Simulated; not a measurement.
**O: response to strain**

Aim: deform O (zz strain of -2 %) and compute stress, forces and field gradients with LAPW, PAW and all-electron datasets made for the crystal.

Method: DFT PBEsol, scalar-relativistic.

## (1) The system as given

Symmetry: P6_3/mmc, No. 194, hexagonal system. Conventional cell: a = 2.561 Å, b = 2.561 Å, c = 6.575 Å, α = 90.00°, β = 90.00°, γ = 120.00°. Around O (site symmetry 3m) lie 1 O at 1.17 Å.

As a file:

```cif
data_structure
_symmetry_space_group_name_H-M 'P 1'
_symmetry_Int_Tables_number 1
_cell_length_a 2.5610
_cell_length_b 2.5610
_cell_length_c 6.5750
_cell_angle_alpha 90.000
_cell_angle_beta 90.000
_cell_angle_gamma 120.000
_cell_volume 37.35
loop_
_atom_site_label
_atom_site_type_symbol
_atom_site_fract_x
_atom_site_fract_y
_atom_site_fract_z
_atom_site_occupancy
O1 O 0.33333 0.66667 0.16100 1
O2 O 0.66667 0.33333 0.66100 1
O3 O 0.33333 0.66667 0.33900 1
O4 O 0.66667 0.33333 0.83900 1
```

Atoms are numbered in the order of the input: O1, O2, O3, O4.

## (2) After the deformation

Space group P6_3/mmc before, P6_3/mmc after.

## (3) All-electron LAPW

The input, input.yaml:

```yaml
crystal:
  lattice:
    - [2.5609995414, 0.0, 0.0]
    - [-1.2804997707, 2.2178906619, 0.0]
    - [0.0, 0.0, 6.4435]
  atoms:
    - { symbol: O, position: [0.3333333333, 0.6666666667, 0.161] }
    - { symbol: O, position: [0.6666666667, 0.3333333333, 0.661] }
    - { symbol: O, position: [0.3333333333, 0.6666666667, 0.339] }
    - { symbol: O, position: [0.6666666667, 0.3333333333, 0.839] }
kpoints:
  mp_grid: { grid: [13, 13, 5] }
  band_path:
    path:
      - [0.0, 0.0, 0.0]
      - [0.5, 0.0, 0.0]
      - [0.3333333333, 0.3333333333, 0.0]
      - [0.0, 0.0, 0.0]
      - [0.0, 0.0, 0.5]
      - [0.5, 0.0, 0.5]
      - [0.3333333333, 0.3333333333, 0.5]
      - [0.0, 0.0, 0.5]
      - [0.5, 0.0, 0.5]
    npoints: 5
scf:
  occupations: { method: fermi_dirac, width: 0.03 }
hamiltonian:
  xc: pbesol
  pseudopotentials: { kind: all_electron, lapw: { basis_error: 0.001 } }
output:
  forces: true
  stress: true
  eigenvalues: true
```

Run with:

```bash
$ dft run input.yaml --threads 1 --pin off --max-ram 4096MiB --backend cpu --events-out ev --progress --plain --runs-dir out
```

The log of the run, cut to the lines that bear on the results:

```text
LAPW: plane waves up to 16.040 Å⁻¹, error target 1.0e-3 eV per atom; small_component_spin mean_spin; O in spheres of 0.573 Å, 8 of its electrons in bands, Dirac shells []
[...]
Pseudopotentials: kind: all_electron
Pseudopotential: O, LAPW, valence charge 8, Koelling and Harmon's equation, gaussian nucleus
Functional definition: PBEsol
[...]
Crystal: 4 atoms, lattice volume = 36.599 Å³
Basis set: ecut = 980.2697388049467 eV, 2553 PW (Γ), exchange–correlation at level 2
Bands: 20, of which v1, the nominal top of the filled ones, is band 16 counted from 1 (15 counted from 0)
Symmetry: 24 space group operations
Space group: P63/mmc (ITA 194), of the structure as read, at distance tolerance 3.3e-5 Å
k-points: 63 of 845
[...]
SCF iter   1: F=—  HF=-8156.755091 eV  |F-HF|=—  |Δ(HF+E_count)|=         —  Δρ=7.25e-2  dr2=1.08e0  ethr=3.38e-3  ⟨swp⟩=2.4  Hψ=7886  notcnv=0
[...]
the basis was enlarged: its passes take 95.5 KiB over the memory plan, 1 of 1 planned eigensolver slots
[...]
SCF iter   7: F=-8156.215997 eV  HF=-8156.215997 eV  |F-HF|=5.59e-9  |Δ(HF+E_count)|=   1.44e-9  Δρ=2.88e-6  dr2=1.12e-9  ethr=6.05e-10  ⟨swp⟩=3.1  Hψ=3492  notcnv=0
[...]
NSCF: frozen V_eff on 41 k-points
SCF converged after 7 iterations
Free energy (F): -8156.215997 eV
[...]
E sigma→0 (E₀):  -8156.212148 eV
Entropy (-TS):   -0.007699 eV (-1.925 meV/atom)
Fermi energy:    5.343544 eV
[...]
--- Forces (eV/Å), atoms counted from 1 ---
  atom   1  O      0.00000000     0.00000000    -5.12849379
  atom   2  O      0.00000000     0.00000000    -5.12849379
  atom   3  O     -0.00000000    -0.00000000     5.12849379
  atom   4  O     -0.00000000    -0.00000000     5.12849379
[...]
--- Stress (GPa, compression-positive) ---
       -4.881913       0.000000      -0.000000
       -0.000000      -4.881913       0.000000
       -0.000000       0.000000      70.709114
  P = ⅓ Tr σ = 20.3151 GPa (203.151 kbar)
--- Band table (eV; the first three rows and the last of 63) ---
  k-point 0: bands = ["-502.4172", "-502.4172", "-502.4126", "-502.4126", "-24.2656", "-24.1166", "-10.8605", "-8.7242", "-5.3270", "-2.1029", "-1.4527", "-1.4527", "-1.3208", "-1.3208", "6.3628", "6.3628", "6.6847", "6.6847", "14.4802", "14.9210"]
[...]
```

Run time: 83 s. Hardware: 1 thread of Arm Neoverse V2, shared host; peak memory 0.67 GiB.

This run gives: pressure 20.32 GPa; no gap; largest force 5.128 eV/Å.

## (4) PAW with frozen cores

The input, input.yaml:

```yaml
crystal:
  lattice:
    - [2.5609995414, 0.0, 0.0]
    - [-1.2804997707, 2.2178906619, 0.0]
    - [0.0, 0.0, 6.4435]
  atoms:
    - { symbol: O, position: [0.3333333333, 0.6666666667, 0.161] }
    - { symbol: O, position: [0.6666666667, 0.3333333333, 0.661] }
    - { symbol: O, position: [0.3333333333, 0.6666666667, 0.339] }
    - { symbol: O, position: [0.6666666667, 0.3333333333, 0.839] }
kpoints:
  mp_grid: { grid: [13, 13, 5] }
scf:
  occupations: { method: fermi_dirac, width: 0.03 }
hamiltonian:
  xc: pbesol
  pseudopotentials: { kind: paw }
output:
  forces: true
  stress: true
  eigenvalues: true
  efg: { contact_densities: true }
```

Run with:

```bash
$ dft run input.yaml --threads 1 --pin off --max-ram 4096MiB --backend cpu --events-out ev --progress --plain --runs-dir out
```

The log of the run:

```text
Engine: dft
Pseudopotentials: kind: paw
Pseudopotential: O, paw, valence charge 6, recommended cutoff 420 eV (normal)
[... 1 set-up line as earlier in the session ...]
  exchange = pbesol_x
  correlation = pbesol_c
Crystal: 4 atoms, lattice volume = 36.599 Å³
Basis set: ecut = 420 eV, 735 PW (Γ), exchange–correlation on 36×36×90 points (8 copies of the dense FFT grid, shifted against one another)
Bands: 16, of which v1, the nominal top of the filled ones, is band 12 counted from 1 (11 counted from 0)
[... 2 set-up lines as earlier in the session ...]
k-points: 63 of 845
Non-local potential: O, projectors of the file, l = 0: 2, l = 1: 2, l = 2: 1
PAW form: soft (Blöchl's): semilocal exchange-correlation on the pseudo side does not see the compensation charge
PAW frozen core: O, regenerated for the run's functional, and the local potential with it (the file was generated under x = pbe(κ = 0.804, μ = 0.2195149727645171), c = pbe(β = 0.06672455060314922))
PAW one-centre angular grid: O, 110 points (default); XC on 64 Gauss nodes
Initial density: superposition of atomic densities (neutral atoms: chi_scale 0, normalization atom), corrected by the library's trained network
Initial wavefunctions: pseudopotential atomic-orbital guess
Functional: x = pbesol(κ = 0.804, μ = 0.12345679012345678), c = pbesol(β = 0.046)
SCF iter   1: F=—  HF=-2232.453359 eV  |F-HF|=—  |Δ(HF+E_count)|=         —  Δρ=1.77e-2  dr2=7.20e-2  ethr=1.77e-3  ⟨swp⟩=5.5  Hψ=5039  notcnv=0
preconditioner: auto → none  [metal: Δε(μ)=0.013 eV  Ē_g=17.521 eV  σ=0.030 eV  W_gap=0.11  n_scr=4 (ndim 8)  ℏωp=30.1 eV  f_vac=0.000  D(μ)=2.64/eV (n_scr^D=36)  sad-step TF]
SCF iter   2: F=—  HF=-2232.434792 eV  |F-HF|=—  |Δ(HF+E_count)|=   1.86e-2  Δρ=7.62e-3  dr2=1.72e-2  ethr=3.00e-4  ⟨swp⟩=2.6  Hψ=2078  notcnv=0  defer=11
SCF iter   3: F=—  HF=-2232.430913 eV  |F-HF|=—  |Δ(HF+E_count)|=   3.88e-3  Δρ=1.19e-3  dr2=3.26e-4  ethr=7.19e-5  ⟨swp⟩=2.0  Hψ=1869  notcnv=0  defer=11
SCF iter   4: F=—  HF=-2232.431035 eV  |F-HF|=—  |Δ(HF+E_count)|=   1.21e-4  Δρ=3.05e-4  dr2=2.36e-5  ethr=1.36e-6  ⟨swp⟩=2.0  Hψ=1745  notcnv=0  defer=11
SCF iter   5: F=—  HF=-2232.431051 eV  |F-HF|=—  |Δ(HF+E_count)|=   1.60e-5  Δρ=4.39e-5  dr2=2.10e-7  ethr=9.85e-8  ⟨swp⟩=2.0  Hψ=1539  notcnv=0  defer=11
SCF iter   6: F=-2232.431051 eV  HF=-2232.431051 eV  |F-HF|=3.74e-9  |Δ(HF+E_count)|=   1.66e-7  Δρ=6.19e-6  dr2=5.57e-9  ethr=4.17e-10  ⟨swp⟩=5.5  Hψ=4236  notcnv=0
SCF 1 converged in 6 iterations: F = -2232.431051 eV  dr2 = 5.57e-9
SCF converged after 6 iterations
Free energy (F): -2232.431051 eV
Harris-Foulkes:  -2232.431051 eV  (|F-HF|=3.74e-9)
Internal energy: -2232.423291 eV  (E = F + TS)
E sigma→0 (E₀):  -2232.427171 eV
Entropy (-TS):   -0.007759 eV (-1.940 meV/atom)
Fermi energy:    5.244203 eV
--- Per-component energies (eV) ---
  E_band       = -151.782481
  E_kinetic    = 690.439284
  E_local      = -1475.771482  (includes V_loc(G=0)·N_el)
  E_nonlocal   = 196.767836
  E_hartree    = 470.715741
  E_xc         = -284.397483
  E_vxc        = -364.466551  (∫ρ·V_xc dr)
  E_paw        = -607.042544  (= ΣΔE_a)
  E_vpaw       = -140.194781  (= ΣTr[D̂ρ^β])
  E_aug_tail   = 0.009365  (compensation charges beyond the density's cutoff)
  E_ewald      = -1223.285161
  E_core_change = 0.141152  (= ΣΔE_core)
  E_smearing   = -0.007759  (= −TS)
  E_closure    = -0.000000  (closes the sum)
  Σ components = -2232.431051   (vs F -2232.431051, Δ=0.00e0)
--- Forces (eV/Å), atoms counted from 1 ---
  atom   1  O      0.00000000    -0.00000000    -4.87683108
  atom   2  O      0.00000000    -0.00000000    -4.87683108
  atom   3  O     -0.00000000    -0.00000000     4.87683108
  atom   4  O     -0.00000000     0.00000000     4.87683108
  max |Σ_I F_I| component: 8.88e-16 eV/Å
--- Stress (GPa, compression-positive) ---
       -4.878775      -0.000000       0.000000
       -0.000000      -4.878775      -0.000000
        0.000000      -0.000000      68.335052
  P = ⅓ Tr σ = 19.5258 GPa (195.258 kbar)
--- PAW observables at the nuclei: V_zz in 10²¹ V/m², potentials from the cell's mean, atoms counted from 1 ---
  atom   1  O  V_zz =   +10.283050   η = 0.0000   by run symmetry: allowed
            electrostatic potential = -615.514883 V   contact ρ = 2150.069242 e/Å³
  atom   2  O  V_zz =   +10.283050   η = 0.0000   by run symmetry: allowed
            electrostatic potential = -615.514883 V   contact ρ = 2150.069242 e/Å³
  atom   3  O  V_zz =   +10.283050   η = 0.0000   by run symmetry: allowed
            electrostatic potential = -615.514883 V   contact ρ = 2150.069242 e/Å³
  atom   4  O  V_zz =   +10.283050   η = 0.0000   by run symmetry: allowed
            electrostatic potential = -615.514883 V   contact ρ = 2150.069242 e/Å³
--- Band table (eV; the first three rows and the last of 63) ---
  k-point 0: bands = ["-24.3664", "-24.2190", "-10.9384", "-8.8000", "-5.3806", "-2.1400", "-1.5509", "-1.5509", "-1.4181", "-1.4181", "6.2632", "6.2632", "6.5799", "6.5799", "14.3369", "14.8362"]
  k-point 1: bands = ["-24.3528", "-24.2335", "-10.7958", "-9.1280", "-4.9609", "-2.4043", "-1.5385", "-1.5385", "-1.4311", "-1.4311", "6.2933", "6.2933", "6.5497", "6.5497", "14.4036", "15.0700"]
  k-point 2: bands = ["-24.3165", "-24.2710", "-10.3874", "-9.7793", "-4.0575", "-3.1119", "-1.5057", "-1.5057", "-1.4644", "-1.4644", "6.3732", "6.3732", "6.4705", "6.4705", "14.5843", "14.8340"]
  k-point 62: bands = ["-23.4512", "-23.4472", "-8.5374", "-8.4702", "-4.4269", "-4.3149", "-3.8496", "-3.7853", "-2.6531", "-2.5946", "3.9306", "4.2108", "4.5343", "4.6637", "16.9297", "17.0150"]
```

It took 1.9 s on 1 thread of Arm Neoverse V2, shared host; peak memory 0.3 GiB.

In short: pressure 19.53 GPa; no gap; largest force 4.877 eV/Å; Vzz O1 10.28 (η = 0.00) (10²¹ V/m²).

## (5) Datasets made for this crystal

input.yaml: that of step 4 with these lines changed.

```diff
@@ -16,3 +16,3 @@
   xc: pbesol
-  pseudopotentials: { kind: paw }
+  pseudopotentials: { kind: all_electron, datasets: crystal }
 output:
```

Run with:

```bash
$ dft run input.yaml --threads 1 --pin off --max-ram 4096MiB --backend cpu --events-out ev --progress --plain --runs-dir out
```

The log of the run:

```text
hamiltonian.pseudopotentials.datasets: crystal makes datasets for this crystal and solves the spheres of its atoms anew in each pass: cutoff 1080.0 eV, the density's 4320.0 eV; for an error of 0.50 meV an atom under PBE, 2.0 meV for the cell; an energy difference from a run of another recipe may be off by several times the error for the cell, under r2SCAN by more, where some 0.1 meV an atom stays at smaller errors; O in spheres of 0.572 Å, 6 of its electrons in bands
[... 2 set-up lines as earlier in the session ...]
Pseudopotential: O, paw, valence charge 6, recommended cutoff 1080 eV (normal), Koelling and Harmon's equation, gaussian nucleus
[... 3 set-up lines as earlier in the session ...]
Crystal: 4 atoms, lattice volume = 36.599 Å³
Basis set: ecut = 1080 eV, 2915 PW (Γ), exchange–correlation on 60×60×144 points (8 copies of the dense FFT grid, shifted against one another)
Bands: 16, of which v1, the nominal top of the filled ones, is band 12 counted from 1 (11 counted from 0)
[... 2 set-up lines as earlier in the session ...]
k-points: 63 of 845
Non-local potential: O, projectors of the file, l = 0: 1, l = 1: 1
[... 1 set-up line as earlier in the session ...]
PAW one-centre angular grid: O, 110 points (default); XC on its mesh's 1759 points in the sphere
Initial density: superposition of atomic densities (neutral atoms: chi_scale 0, normalization atom)
[... 2 set-up lines as earlier in the session ...]
iter 1 solved again at ethr=5.94e-3 eV; its pass at ethr=1.00e-1 eV (dr2=1.43e0 eV) is discarded
SCF iter   1: F=—  HF=-8156.684006 eV  |F-HF|=—  |Δ(HF+E_count)|=         —  Δρ=9.06e-2  dr2=1.24e0  ethr=5.94e-3  ⟨swp⟩=2.9  Hψ=5573  notcnv=0
preconditioner: auto → none  [metal: Δε(μ)=0.012 eV  Ē_g=17.536 eV  σ=0.030 eV  W_gap=0.10  n_scr=4 (ndim 8)  ℏωp=30.1 eV  f_vac=0.000  D(μ)=2.62/eV (n_scr^D=36)  sad-step TF]
SCF iter   2: F=—  HF=-8156.343336 eV  |F-HF|=—  |Δ(HF+E_count)|=   3.41e-1  Δρ=4.45e-2  dr2=3.71e-1  ethr=5.18e-3  ⟨swp⟩=2.1  Hψ=2023  notcnv=0  defer=1
iter 3 solved again at ethr=3.34e-5 eV; its pass at ethr=1.55e-3 eV (dr2=8.01e-3 eV) is discarded
SCF iter   3: F=—  HF=-8156.218478 eV  |F-HF|=—  |Δ(HF+E_count)|=   1.25e-1  Δρ=7.16e-3  dr2=8.83e-3  ethr=3.34e-5  ⟨swp⟩=3.0  Hψ=5447  notcnv=0  defer=43
SCF iter   4: F=—  HF=-8156.217538 eV  |F-HF|=—  |Δ(HF+E_count)|=   9.39e-4  Δρ=2.73e-3  dr2=1.93e-3  ethr=3.34e-5  ⟨swp⟩=4.2  Hψ=2963  notcnv=0  defer=19
SCF iter   5: F=—  HF=-8156.217969 eV  |F-HF|=—  |Δ(HF+E_count)|=   4.31e-4  Δρ=5.90e-4  dr2=3.77e-5  ethr=8.06e-6  ⟨swp⟩=3.3  Hψ=2881  notcnv=0  defer=10
SCF iter   6: F=—  HF=-8156.217927 eV  |F-HF|=—  |Δ(HF+E_count)|=   4.20e-5  Δρ=7.65e-5  dr2=7.39e-7  ethr=1.57e-7  ⟨swp⟩=3.3  Hψ=2478  notcnv=0  defer=5
SCF iter   7: F=-8156.217930 eV  HF=-8156.217930 eV  |F-HF|=5.02e-8  |Δ(HF+E_count)|=   3.28e-6  Δρ=1.41e-5  dr2=2.34e-8  ethr=3.08e-9  ⟨swp⟩=3.0  Hψ=2226  notcnv=0  defer=3
SCF 1 converged in 7 iterations: F = -8156.217929 eV  dr2 = 2.34e-8
  Residual-converged pass: ⟨swp⟩=4.1  Hψ=2701  notcnv=0  max |occ|·‖R‖ = 6.7e-6 eV (tolerance 6.7e-6 eV)  dr2=2.43e-8  dr2_onsite=3.00e-8  max |Δocc| = 1.7e-9
SCF converged after 7 iterations
Free energy (F): -8156.217929 eV
Harris-Foulkes:  -8156.217929 eV  (|F-HF|=5.02e-8)
Internal energy: -8156.210230 eV  (E = F + TS)
E sigma→0 (E₀):  -8156.214079 eV
Entropy (-TS):   -0.007699 eV (-1.925 meV/atom)
Past the cutoff: the bands carry plane waves up to 1.75 times it, of which those up to 1.5 times it add -0.000099 eV an atom, each by itself; the spheres take 0.000169 eV an atom off the energy for waves past 1.75 times it
By the cutoff:   a pressure is off by up to 0.008 GPa (1.2 times the spheres' own share and the shells' term, over an atom's volume, and 0.004 GPa: a bound that held against runs at twice the plane waves)
Past the cutoffs: a stress includes 0.0016 GPa for waves and charges beyond them, in addition to the slope of what the spheres take
In the spheres:  the bands' charges fall short by 1.4e-7 e at most (sound up to 1e-3)
Fermi energy:    5.343414 eV
--- Per-component energies (eV) ---
  The terms above E_closure are by the made datasets' own strengths, without shells solved beside the bands.
--- Forces (eV/Å), atoms counted from 1 ---
  atom   1  O      0.00000000    -0.00000000    -5.12935034
  atom   2  O      0.00000000     0.00000000    -5.12935034
  atom   3  O     -0.00000000    -0.00000000     5.12935034
  atom   4  O     -0.00000000     0.00000000     5.12935034
  max |Σ_I F_I| component: 9.25e-18 eV/Å
--- Stress (GPa, compression-positive) ---
       -4.872779       0.000000       0.000000
       -0.000000      -4.872779      -0.000000
        0.000000      -0.000000      70.712523
  P = ⅓ Tr σ = 20.3223 GPa (203.223 kbar)
--- PAW observables at the nuclei: V_zz in 10²¹ V/m², potentials from the cell's mean, atoms counted from 1 ---
  atom   1  O  V_zz =    +9.730453   η = 0.0000   by run symmetry: allowed
            electrostatic potential = -614.729187 V   contact ρ = 2150.608319 e/Å³
  atom   2  O  V_zz =    +9.730453   η = 0.0000   by run symmetry: allowed
            electrostatic potential = -614.729187 V   contact ρ = 2150.608319 e/Å³
  atom   3  O  V_zz =    +9.730453   η = 0.0000   by run symmetry: allowed
            electrostatic potential = -614.729187 V   contact ρ = 2150.608319 e/Å³
  atom   4  O  V_zz =    +9.730453   η = 0.0000   by run symmetry: allowed
            electrostatic potential = -614.729187 V   contact ρ = 2150.608319 e/Å³
--- Band table (eV; the first three rows and the last of 63) ---
  k-point 0: bands = ["-24.2656", "-24.1166", "-10.8605", "-8.7242", "-5.3271", "-2.1030", "-1.4528", "-1.4528", "-1.3209", "-1.3209", "6.3626", "6.3626", "6.6845", "6.6845", "14.4802"]
  k-point 1: bands = ["-24.2518", "-24.1313", "-10.7181", "-9.0522", "-4.9086", "-2.3655", "-1.4406", "-1.4406", "-1.3338", "-1.3338", "6.3933", "6.3933", "6.6537", "6.6537", "14.5191"]
  k-point 2: bands = ["-24.2152", "-24.1692", "-10.3104", "-9.7032", "-4.0094", "-3.0688", "-1.4081", "-1.4081", "-1.3674", "-1.3674", "6.4738", "6.4738", "6.5732", "6.5732", "14.6774"]
  k-point 62: bands = ["-23.3480", "-23.3440", "-8.4588", "-8.3915", "-4.3384", "-4.2259", "-3.7603", "-3.6960", "-2.6111", "-2.5541", "4.0258", "4.3079", "4.6314", "4.7620", "17.1372"]
```

Run time: 19 s. Hardware: 1 thread of Arm Neoverse V2, shared host; peak memory 0.7 GiB.

In short: pressure 20.32 GPa; no gap; largest force 5.129 eV/Å; Vzz O1 9.73 (η = 0.00) (10²¹ V/m²).

## (6) Side by side

Stress (GPa, compression positive):

```
          method     xx     yy     zz    yz    xz    xy
            LAPW  -4.88  -4.88  70.71  0.00  0.00  0.00
             PAW  -4.88  -4.88  68.34  0.00  0.00  0.00
crystal datasets  -4.87  -4.87  70.71  0.00  0.00  0.00
```

Forces (eV/Å):

```csv
atom,LAPW x,LAPW y,LAPW z,PAW x,PAW y,PAW z,crystal datasets x,crystal datasets y,crystal datasets z
O1,0.000,0.000,-5.128,0.000,0.000,-4.877,0.000,0.000,-5.129
O2,0.000,0.000,-5.128,0.000,0.000,-4.877,0.000,0.000,-5.129
O3,0.000,0.000,5.128,0.000,0.000,4.877,0.000,0.000,5.129
O4,0.000,0.000,5.128,0.000,0.000,4.877,0.000,0.000,5.129
```

```
          method  pressure (GPa)  largest force (eV/Å)  Vzz O1 (10²¹ V/m²)  SCF cycles, by the record's count
            LAPW           20.32                 5.128                   –                                  7
             PAW           19.53                 4.877               10.28                                  6
crystal datasets           20.32                 5.129                9.73                                  7
```

## (7) Results

| quantity | value |
| --- | --- |
| pressure | LAPW 20.32, PAW 19.53, crystal datasets 20.32 GPa |
| largest shear or deviatoric stress (LAPW) | 50.39 GPa |

The largest part of the stress beyond the pressure is 50.39 GPa in size, in the zz component; the atoms are carried along and not relaxed. No run of the undeformed cell stands beside it, so pressure and stress hold what the given cell had before the change, as far as its symmetry allows. PAW: stress within 2.38 GPa of LAPW, forces within 252 meV/Å. Crystal datasets: stress within 0.01 GPa of LAPW, forces within 1 meV/Å. Solid oxygen carries moments on its molecules; these runs leave spin out.
